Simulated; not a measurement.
# GaSbTeSe2: a closer look at a trial structure, part 2 of 3

The task, for GaSbTeSe2: compute bands, density of states and charges, tighten the relaxation and test it by its phonons.

DFT PBE, scalar-relativistic, plane waves, PAW. The steps go on from the part before.

### Step 3. Relaxing to 0.001 eV/Å, on the response runs' mesh and smearing

File input.yaml:

```yaml
crystal:
  lattice:
    - [4.0740869793, 0.0, 0.0]
    - [-2.0370434896, 3.5282628213, 0.0]
    - [0.0, 0.0, 10.8563858678]
  atoms:
    - { symbol: Ga, position: [0.6666666667, 0.3333333333, 0.3876995526] }
    - { symbol: Sb, position: [0.3333333333, 0.6666666667, 0.7722485701] }
    - { symbol: Te, position: [0.0, 0.0, 0.9409795957] }
    - { symbol: Se, position: [0.3333333333, 0.6666666667, 0.292265864] }
    - { symbol: Se, position: [0.6666666667, 0.3333333333, 0.6068064478] }
basis:
  ecutwfc: 420
kpoints:
  mp_grid: { grid: [12, 12, 4] }
hamiltonian:
  xc: pbe
scf:
  occupations: { method: fermi_dirac, width: 0.15 }
output:
  forces: true
  stress: true
  eigenvalues: true
relax:
  adjacent_minimum: "off"
  f_tol: 0.001
  max_steps: 60
  cell: { stress_tol: 0.01 }
```

Launch:

```bash
$ dft run input.yaml --threads 1 --pin off --max-ram 2560MiB --backend cpu --events-out ev --progress --plain --runs-dir out
```

The log of the run:

```text
Warning: RAYON_NUM_THREADS=1 ignored (pool sized by the plan → 1); use --threads N
band count auto-derived: 47 (N_el = 76.0; filled up to band 38; 46 by the electrons, moments and atoms)
Engine: dft, x86_64-unknown-linux-gnu
Pseudopotentials: kind: paw
Pseudopotential: Ga, paw, valence charge 13, recommended cutoff 420 eV (normal), Ga.paw
Pseudopotential: Sb, paw, valence charge 15, recommended cutoff 420 eV (normal), Sb.paw
Pseudopotential: Te, paw, valence charge 16, recommended cutoff 420 eV (normal), Te.paw
Pseudopotential: Se, paw, valence charge 16, recommended cutoff 420 eV (normal), Se.paw
Functional definition: PBE
  parameter kappa = 0.804
  parameter beta = 0.06672455060314922
  exchange = pbe_x(kappa = kappa, mu = beta*pi^2/3)
  correlation = pbe_c(beta = beta)
Crystal: 5 atoms, lattice volume = 156.055 Å³
Basis set: ecut = 420 eV, 3061 PW (Γ), exchange–correlation on 60×60×150 points (8 copies of the dense FFT grid, shifted against one another)
Bands: 47, of which v1, the nominal top of the filled ones, is band 38 counted from 1 (37 counted from 0)
Symmetry: 6 space group operations
Space group: P3m1 (ITA 156), of the structure as read, at distance tolerance 5.4e-5 Å
k-points: 69 of 576 (time reversal used)
Non-local potential: Ga, projectors of the file, l = 0: 2, l = 1: 2, l = 2: 3, l = 3: 1
Non-local potential: Sb, projectors of the file, l = 0: 2, l = 1: 2, l = 2: 2, l = 3: 2
Non-local potential: Te, projectors of the file, l = 0: 2, l = 1: 2, l = 2: 2, l = 3: 2
Non-local potential: Se, projectors of the file, l = 0: 2, l = 1: 2, l = 2: 3, l = 3: 1
PAW form: soft (Blöchl's): semilocal exchange-correlation on the pseudo side does not see the compensation charge
PAW one-centre angular grid: Ga, 590 points (default); XC on 64 Gauss nodes
PAW one-centre angular grid: Sb, 590 points (default); XC on 64 Gauss nodes
PAW one-centre angular grid: Te, 590 points (default); XC on 64 Gauss nodes
PAW one-centre angular grid: Se, 590 points (default); XC on 64 Gauss nodes
Initial density: superposition of atomic densities (neutral atoms: chi_scale 0, normalization atom), corrected by the library's trained network
Initial wavefunctions: pseudopotential atomic-orbital guess
Functional: x = pbe(κ = 0.804, μ = 0.2195149727645171), c = pbe(β = 0.06672455060314922)
SCF iter   1: F=—  HF=-28187.235203 eV  |F-HF|=—  |Δ(HF+E_count)|=         —  Δρ=1.47e-3  dr2=8.05e-3  ethr=1.77e-3  ⟨swp⟩=7.4  Hψ=12957  notcnv=0
preconditioner: auto → LDOS  [metal: Δε(μ)=0.189 eV  Ē_g=12.131 eV  σ=0.150 eV  W_gap=0.29  n_scr=38 (ndim 8)  ℏωp=17.8 eV  f_vac=0.140  D(μ)=0.49/eV (n_scr^D=2)  β→1.0]
SCF iter   2: F=—  HF=-28187.238414 eV  |F-HF|=—  |Δ(HF+E_count)|=   3.21e-3  Δρ=1.64e-3  dr2=2.87e-2  ethr=1.06e-5  ⟨swp⟩=2.3  Hψ=5780  notcnv=0
SCF iter   3: F=—  HF=-28187.234650 eV  |F-HF|=—  |Δ(HF+E_count)|=   3.76e-3  Δρ=5.93e-4  dr2=4.30e-3  ethr=1.06e-5  ⟨swp⟩=2.0  Hψ=5237  notcnv=0
SCF iter   4: F=—  HF=-28187.234103 eV  |F-HF|=—  |Δ(HF+E_count)|=   5.47e-4  Δρ=1.27e-4  dr2=4.98e-5  ethr=5.66e-6  ⟨swp⟩=1.4  Hψ=3326  notcnv=0
SCF iter   5: F=—  HF=-28187.234103 eV  |F-HF|=—  |Δ(HF+E_count)|=   4.61e-8  Δρ=5.49e-5  dr2=1.90e-5  ethr=6.55e-8  ⟨swp⟩=2.0  Hψ=5247  notcnv=0
SCF iter   6: F=—  HF=-28187.234100 eV  |F-HF|=—  |Δ(HF+E_count)|=   3.26e-6  Δρ=1.76e-5  dr2=4.93e-7  ethr=2.49e-8  ⟨swp⟩=2.0  Hψ=4284  notcnv=0
SCF iter   7: F=-28187.234100 eV  HF=-28187.234100 eV  |F-HF|=1.01e-8  |Δ(HF+E_count)|=   1.81e-8  Δρ=5.17e-6  dr2=5.81e-8  ethr=1.32e-10  ⟨swp⟩=7.0  Hψ=15185  notcnv=0
SCF 1 converged in 7 iterations: F = -28187.234100 eV  dr2 = 5.81e-8
relax step   1: F+E_penalty+E_count = -28187.23409973 eV  Δ(F+E_penalty+E_count) = +0.000e0 eV  max|allowed force component| = 1.049e-1 eV/Å  Δτ_max = 0.0000 Å  P = +0.038 GPa  Ω = 156.055 Å³  (7 SCF iters, dr2 threshold 1.00e-7 eV, accepted)
Crystal: 5 atoms, lattice volume = 156.930 Å³
Basis set: ecut = 420 eV, 3085 PW (Γ), exchange–correlation on 60×60×150 points (8 copies of the dense FFT grid, shifted against one another)
Initial density: handed on by an earlier stage of this run
Initial wavefunctions: those handed on with the density
iter 1 solved again at ethr=3.90e-6 eV; its pass at ethr=3.10e-3 eV (dr2=2.96e-3 eV) is discarded
SCF iter   1: F=—  HF=-28187.235250 eV  |F-HF|=—  |Δ(HF+E_count)|=         —  Δρ=1.14e-3  dr2=2.89e-3  ethr=3.90e-6  ⟨swp⟩=2.0  Hψ=14120  notcnv=0
preconditioner: auto → LDOS  [metal: Δε(μ)=0.201 eV  Ē_g=12.136 eV  σ=0.150 eV  W_gap=0.32  n_scr=38 (ndim 8)  ℏωp=17.8 eV  f_vac=0.144  D(μ)=0.54/eV (n_scr^D=2)  β→1.0]
SCF iter   2: F=—  HF=-28187.235811 eV  |F-HF|=—  |Δ(HF+E_count)|=   5.62e-4  Δρ=8.66e-4  dr2=7.34e-3  ethr=3.80e-6  ⟨swp⟩=2.0  Hψ=5935  notcnv=0  recentre
SCF iter   3: F=—  HF=-28187.234668 eV  |F-HF|=—  |Δ(HF+E_count)|=   1.14e-3  Δρ=3.30e-4  dr2=6.47e-4  ethr=3.80e-6  ⟨swp⟩=2.0  Hψ=5796  notcnv=0
SCF iter   4: F=—  HF=-28187.234587 eV  |F-HF|=—  |Δ(HF+E_count)|=   8.14e-5  Δρ=7.05e-5  dr2=1.43e-5  ethr=8.51e-7  ⟨swp⟩=2.0  Hψ=3603  notcnv=0
SCF iter   5: F=—  HF=-28187.234592 eV  |F-HF|=—  |Δ(HF+E_count)|=   4.83e-6  Δρ=2.63e-5  dr2=4.12e-6  ethr=1.88e-8  ⟨swp⟩=2.0  Hψ=5185  notcnv=0
SCF iter   6: F=-28187.234591 eV  HF=-28187.234591 eV  |F-HF|=2.94e-8  |Δ(HF+E_count)|=   4.41e-7  Δρ=9.49e-6  dr2=1.35e-7  ethr=6.58e-10  ⟨swp⟩=5.0  Hψ=14529  notcnv=0
SCF 2 converged in 6 iterations: F = -28187.234591 eV  dr2 = 1.35e-7
relax step   2: F+E_penalty+E_count = -28187.23459128 eV  Δ(F+E_penalty+E_count) = -4.915e-4 eV  max|allowed force component| = 2.926e-2 eV/Å  Δτ_max = 0.0249 Å  P = +0.087 GPa  Ω = 156.930 Å³  energy of the carried Pulay correction = -1.212e-4 eV  (6 SCF iters, dr2 threshold 5.00e-7 eV, accepted)
Crystal: 5 atoms, lattice volume = 156.717 Å³
iter 1 solved again at ethr=8.59e-7 eV; its pass at ethr=3.10e-3 eV (dr2=6.53e-4 eV) is discarded
SCF iter   1: F=—  HF=-28187.235124 eV  |F-HF|=—  |Δ(HF+E_count)|=         —  Δρ=7.36e-4  dr2=6.44e-4  ethr=8.59e-7  ⟨swp⟩=3.5  Hψ=14466  notcnv=0
preconditioner: auto → LDOS  [metal: Δε(μ)=0.188 eV  Ē_g=12.135 eV  σ=0.150 eV  W_gap=0.30  n_scr=38 (ndim 8)  ℏωp=17.8 eV  f_vac=0.141  D(μ)=0.57/eV (n_scr^D=2)  β→1.0]
SCF iter   2: F=—  HF=-28187.235099 eV  |F-HF|=—  |Δ(HF+E_count)|=   2.43e-5  Δρ=3.74e-4  dr2=5.08e-4  ethr=8.47e-7  ⟨swp⟩=2.0  Hψ=5929  notcnv=0
SCF iter   3: F=—  HF=-28187.234964 eV  |F-HF|=—  |Δ(HF+E_count)|=   1.36e-4  Δρ=9.22e-5  dr2=5.49e-5  ethr=6.68e-7  ⟨swp⟩=2.0  Hψ=5736  notcnv=0
SCF iter   4: F=—  HF=-28187.234953 eV  |F-HF|=—  |Δ(HF+E_count)|=   1.02e-5  Δρ=2.76e-5  dr2=2.81e-6  ethr=7.22e-8  ⟨swp⟩=2.0  Hψ=3831  notcnv=0
SCF iter   5: F=—  HF=-28187.234953 eV  |F-HF|=—  |Δ(HF+E_count)|=   1.94e-8  Δρ=9.59e-6  dr2=3.01e-7  ethr=3.70e-9  ⟨swp⟩=2.5  Hψ=4874  notcnv=0
SCF iter   6: F=-28187.234953 eV  HF=-28187.234953 eV  |F-HF|=4.88e-8  |Δ(HF+E_count)|=   7.62e-9  Δρ=3.66e-6  dr2=6.45e-8  ethr=1.51e-10  ⟨swp⟩=5.9  Hψ=12431  notcnv=0
SCF 3 converged in 6 iterations: F = -28187.234953 eV  dr2 = 6.45e-8
relax step   3: F+E_penalty+E_count = -28187.23495333 eV  Δ(F+E_penalty+E_count) = -3.621e-4 eV  max|allowed force component| = 8.724e-3 eV/Å  Δτ_max = 0.0129 Å  P = -0.025 GPa  Ω = 156.717 Å³  energy of the carried Pulay correction = -9.175e-5 eV  (6 SCF iters, dr2 threshold 1.15e-7 eV, accepted)
Crystal: 5 atoms, lattice volume = 156.670 Å³
iter 1 solved again at ethr=7.03e-9 eV; its pass at ethr=3.10e-3 eV (dr2=5.34e-6 eV) is discarded
SCF iter   1: F=—  HF=-28187.234970 eV  |F-HF|=—  |Δ(HF+E_count)|=         —  Δρ=7.17e-5  dr2=5.23e-6  ethr=7.03e-9  ⟨swp⟩=2.0  Hψ=13434  notcnv=0
preconditioner: auto → LDOS  [metal: Δε(μ)=0.191 eV  Ē_g=12.135 eV  σ=0.150 eV  W_gap=0.31  n_scr=38 (ndim 8)  ℏωp=17.8 eV  f_vac=0.141  D(μ)=0.55/eV (n_scr^D=2)  β→1.0]
SCF iter   2: F=—  HF=-28187.234972 eV  |F-HF|=—  |Δ(HF+E_count)|=   2.21e-6  Δρ=3.63e-5  dr2=1.34e-5  ethr=6.88e-9  ⟨swp⟩=2.0  Hψ=5249  notcnv=0
SCF iter   3: F=—  HF=-28187.234970 eV  |F-HF|=—  |Δ(HF+E_count)|=   1.47e-6  Δρ=1.60e-5  dr2=3.84e-6  ethr=6.88e-9  ⟨swp⟩=2.0  Hψ=5248  notcnv=0
SCF iter   4: F=—  HF=-28187.234970 eV  |F-HF|=—  |Δ(HF+E_count)|=   4.41e-7  Δρ=4.10e-6  dr2=1.80e-7  ethr=5.05e-9  ⟨swp⟩=1.1  Hψ=3277  notcnv=0
SCF iter   5: F=—  HF=-28187.234970 eV  |F-HF|=—  |Δ(HF+E_count)|=   2.36e-8  Δρ=9.76e-7  dr2=6.85e-9  ethr=2.37e-10  ⟨swp⟩=2.0  Hψ=3566  notcnv=0
SCF iter   6: F=-28187.234970 eV  HF=-28187.234970 eV  |F-HF|=5.82e-11  |Δ(HF+E_count)|=  7.93e-10  Δρ=2.32e-7  dr2=9.86e-11  ethr=6.26e-12  ⟨swp⟩=4.9  Hψ=11112  notcnv=0
SCF 4 converged in 6 iterations: F = -28187.234970 eV  dr2 = 9.86e-11
relax step   4: F+E_penalty+E_count = -28187.23496997 eV  Δ(F+E_penalty+E_count) = -1.663e-5 eV  max|allowed force component| = 5.327e-4 eV/Å  Δτ_max = 0.0009 Å  P = -0.001 GPa  Ω = 156.670 Å³  energy of the carried Pulay correction = -8.519e-5 eV  (6 SCF iters, dr2 threshold 4.76e-9 eV, accepted)
Initial wavefunctions: pseudopotential atomic-orbital guess (no wavefunctions were taken with the density)
iter 1 solved again at ethr=4.01e-7 eV; its pass at ethr=3.10e-3 eV (dr2=3.05e-4 eV) is discarded
SCF iter   1: F=—  HF=-28187.233503 eV  |F-HF|=—  |Δ(HF+E_count)|=         —  Δρ=1.62e-4  dr2=9.98e-7  ethr=4.01e-7  ⟨swp⟩=3.1  Hψ=20504  notcnv=0
SCF iter   2: F=—  HF=-28187.235053 eV  |F-HF|=—  |Δ(HF+E_count)|=   1.55e-3  Δρ=7.87e-6  dr2=6.60e-7  ethr=1.31e-9  ⟨swp⟩=2.8  Hψ=5513  notcnv=0
SCF iter   3: F=—  HF=-28187.235052 eV  |F-HF|=—  |Δ(HF+E_count)|=   6.77e-7  Δρ=7.74e-6  dr2=6.56e-7  ethr=8.69e-10  ⟨swp⟩=2.4  Hψ=4715  notcnv=0
SCF iter   4: F=—  HF=-28187.235053 eV  |F-HF|=—  |Δ(HF+E_count)|=   6.58e-7  Δρ=2.04e-6  dr2=3.24e-8  ethr=8.64e-10  ⟨swp⟩=1.3  Hψ=3277  notcnv=0
SCF iter   5: F=—  HF=-28187.235053 eV  |F-HF|=—  |Δ(HF+E_count)|=   7.24e-9  Δρ=7.39e-7  dr2=5.92e-9  ethr=4.27e-11  ⟨swp⟩=2.0  Hψ=4490  notcnv=0
SCF iter   6: F=—  HF=-28187.235053 eV  |F-HF|=—  |Δ(HF+E_count)|=  3.89e-10  Δρ=2.55e-7  dr2=3.31e-10  ethr=7.79e-12  ⟨swp⟩=2.0  Hψ=3541  notcnv=0
SCF iter   7: F=—  HF=-28187.235053 eV  |F-HF|=—  |Δ(HF+E_count)|=  1.82e-10  Δρ=7.57e-8  dr2=1.24e-11  ethr=1.00e-12  ⟨swp⟩=2.0  Hψ=3704  notcnv=0
SCF iter   8: F=-28187.235053 eV  HF=-28187.235053 eV  |F-HF|=3.64e-12  |Δ(HF+E_count)|=  4.37e-11  Δρ=2.68e-8  dr2=9.88e-13  ethr=1.00e-12  ⟨swp⟩=6.3  Hψ=13818  notcnv=0
SCF 5 converged in 8 iterations: F = -28187.235053 eV  dr2 = 9.88e-13
relax step   5: F+E_penalty+E_count = -28187.23505314 eV  Δ(F+E_penalty+E_count) = -8.318e-5 eV  max|allowed force component| = 5.401e-4 eV/Å  Δτ_max = 0.0000 Å  P = -0.002 GPa  Ω = 156.670 Å³  stress off target by 2.86e-3 GPa  SCF on the basis re-selected at this cell (its energy is not comparable with the rows above)  (8 SCF iters)
basis re-selected at this cell: Δ(F+E_penalty+E_count) = -8.318e-5 eV, ΔP = -0.000 GPa vs the last step (what re-selecting the basis moved, of the pressure what is left beyond the Pulay correction that the steps carried, after the strain that the cell walked since its last selection, with what the two solves' SCF thresholds leave and, on support functions, any second-order correction that the steps lacked; it is no measure of the basis error at this ecutwfc). This SCF's stress stands 2.86e-3 GPa from its target on what of the cell is left free (relax.cell.stress_tol is 1.00e-2 GPa) and its largest allowed force component is 5.40e-4 eV/Å (relax.f_tol is 1.00e-3 eV/Å): within both
SCF converged after 8 iterations
Free energy (F): -28187.235053 eV
Harris-Foulkes:  -28187.235053 eV  (|F-HF|=3.64e-12)
Internal energy: -28187.182856 eV  (E = F + TS)
E sigma→0 (E₀):  -28187.208955 eV
Entropy (-TS):   -0.052197 eV (-10.439 meV/atom)
Fermi energy:    6.911395 eV
--- Per-component energies (eV) ---
  E_band       = -1398.494185
  E_kinetic    = 736.118092
  E_local      = -11558.860836  (includes V_loc(G=0)·N_el)
  E_nonlocal   = -714.666805
  E_hartree    = 5718.976345
  E_xc         = -538.144566
  E_vxc        = -451.692200  (∫ρ·V_xc dr)
  E_paw        = -15048.900899  (= ΣΔE_a)
  E_vpaw       = -847.343597  (= ΣTr[D̂ρ^β])
  E_aug_tail   = -0.001502  (compensation charges beyond the density's cutoff)
  E_ewald      = -6781.702686
  E_smearing   = -0.052197  (= −TS)
  E_closure    = -0.000000  (closes the sum)
  Σ components = -28187.235053   (vs F -28187.235053, Δ=0.00e0)
--- Forces (eV/Å), atoms counted from 1 ---
  atom   1  Ga    -0.00000000    -0.00000000     0.00020247
  atom   2  Sb    -0.00000000    -0.00000000    -0.00007100
  atom   3  Te    -0.00000000     0.00000000     0.00028444
  atom   4  Se     0.00000000     0.00000000     0.00012387
  atom   5  Se     0.00000000     0.00000000    -0.00054012
  max |Σ_I F_I| component: 3.31e-7 eV/Å
--- Stress (GPa, compression-positive) ---
       -0.001152      -0.000000      -0.000000
       -0.000000      -0.001152      -0.000000
       -0.000000      -0.000000      -0.002860
  P = ⅓ Tr σ = -0.0017 GPa (-0.017 kbar)
--- Band table (eV; the first three rows and the last of 69) ---
  k-point 0: bands = ["-41.3819", "-41.3819", "-41.3013", "-41.3013", "-41.2748", "-40.6172", "-40.5769", "-40.5769", "-40.4699", "-40.4699", "-29.7542", "-29.7540", "-29.7540", "-29.7466", "-29.7466", "-22.5230", "-22.5230", "-22.5210", "-22.5141", "-22.5141", "-8.8273", "-8.7375", "-8.7375", "-8.6868", "-8.6868", "-7.1978", "-6.5331", "-5.1668", "-1.2261", "1.4369", "4.5082", "4.5082", "4.7653", "5.3666", "5.3666", "5.4828", "6.1609", "6.1609", "6.8250", "8.2879", "8.6901", "8.6901", "10.5089", "10.5089", "11.2893", "12.4072", "13.0163"]
  k-point 1: bands = ["-41.3819", "-41.3819", "-41.3013", "-41.3013", "-41.2748", "-40.6172", "-40.5769", "-40.5769", "-40.4699", "-40.4699", "-29.7542", "-29.7540", "-29.7540", "-29.7466", "-29.7466", "-22.5230", "-22.5230", "-22.5210", "-22.5141", "-22.5141", "-8.8273", "-8.7375", "-8.7375", "-8.6868", "-8.6868", "-7.1936", "-6.5436", "-5.1549", "-1.2599", "1.5359", "4.3940", "4.5093", "4.5093", "5.3619", "5.3619", "5.9076", "6.1669", "6.1669", "6.7438", "8.2395", "8.6797", "8.6797", "10.5267", "10.5267", "11.3167", "12.1813", "13.3133"]
  k-point 2: bands = ["-41.3819", "-41.3819", "-41.3013", "-41.3013", "-41.2748", "-40.6172", "-40.5769", "-40.5769", "-40.4699", "-40.4699", "-29.7542", "-29.7540", "-29.7540", "-29.7466", "-29.7466", "-22.5230", "-22.5230", "-22.5210", "-22.5141", "-22.5141", "-8.8273", "-8.7375", "-8.7375", "-8.6868", "-8.6868", "-7.1893", "-6.5541", "-5.1430", "-1.2926", "1.6419", "4.1370", "4.5103", "4.5103", "5.3572", "5.3572", "6.1730", "6.1730", "6.3474", "6.5271", "8.1894", "8.6695", "8.6695", "10.5444", "10.5444", "11.3374", "12.0562", "13.4666"]
  k-point 68: bands = ["-41.3818", "-41.3818", "-41.3014", "-41.3014", "-41.2747", "-40.6171", "-40.5770", "-40.5770", "-40.4698", "-40.4698", "-29.7545", "-29.7545", "-29.7524", "-29.7449", "-29.7448", "-22.5202", "-22.5191", "-22.5169", "-22.5169", "-22.5162", "-8.8516", "-8.7885", "-8.7229", "-8.6905", "-8.6894", "-6.1015", "-5.7231", "-3.7245", "-2.4837", "-0.2675", "2.1725", "2.2302", "2.7889", "2.9365", "3.9550", "4.1106", "5.0419", "6.4052", "7.9030", "9.4340", "9.6961", "9.7983", "10.8020", "12.0407", "12.3054", "13.6435", "13.8586"]
--- Relaxed structure (4 steps of the walk, 4 accepted, 1 SCFs on fresh bases) ---
  F+E_penalty+E_count = -28187.23505314 eV   max|allowed force component| = 5.401e-4 eV/Å   (the final SCF, on the basis selected at the relaxed cell)
  cell:  # Å, volume = 156.6697 Å³
    - [4.082765760292829, -2.8928918752635425e-11, 5.6259885120744905e-21]
    - [-2.041382880121361, 3.535778866129342, 1.9236761364250653e-19]
    - [1.499180123118984e-20, 6.005663695078459e-19, 10.852892378021668]
  atoms:
    - { symbol: Ga, position: [0.6666666666666667, 0.33333333333333337, 0.3873258222848945] }
    - { symbol: Sb, position: [0.3333333333333333, 0.6666666666666666, 0.7717182069644675] }
    - { symbol: Te, position: [1.4053029321707563e-30, -8.562759759326358e-20, 0.9401112956820282] }
    - { symbol: Se, position: [0.3333333333333333, 0.6666666666666666, 0.2934057813930724] }
    - { symbol: Se, position: [0.6666666666666667, 0.33333333333333337, 0.6074389238755379] }
```

It took 2 min on 1 thread of Intel Xeon 6975P-C (Granite Rapids), shared host; peak memory 0.71 GiB.

Step by step:

```csv
step,energy from step 1 (eV/cell),largest force component (eV/Å),pressure (GPa),volume (Å³)
1,0.0000,0.1049,0.04,156.05
2,-0.0005,0.0293,0.09,156.93
3,-0.0009,0.0087,-0.03,156.72
4,-0.0009,0.0005,0.00,156.67
5,-0.0010,0.0005,0.00,156.67
```

Step 1 is the start. Step 5 repeats the geometry before it on a plane-wave basis chosen anew for that cell, so its energy need not be comparable with the rows above.

|  | before | after | change |
| --- | --- | --- | --- |
| a (Å) | 4.074 | 4.083 | +0.2 % |
| b (Å) | 4.074 | 4.083 | +0.2 % |
| c (Å) | 10.856 | 10.853 | 0.0 % |
| volume (Å³/atom) | 31.21 | 31.33 | +0.4 % |
| shortest distance (Å) | 2.379 | 2.389 | +0.4 % |
| space group (0.01 Å) | P3m1 | P3m1 | same |

Forces and stress were held to the start's 6 operations: a distortion of lower symmetry was not tested.

[end of part 2 of 3]
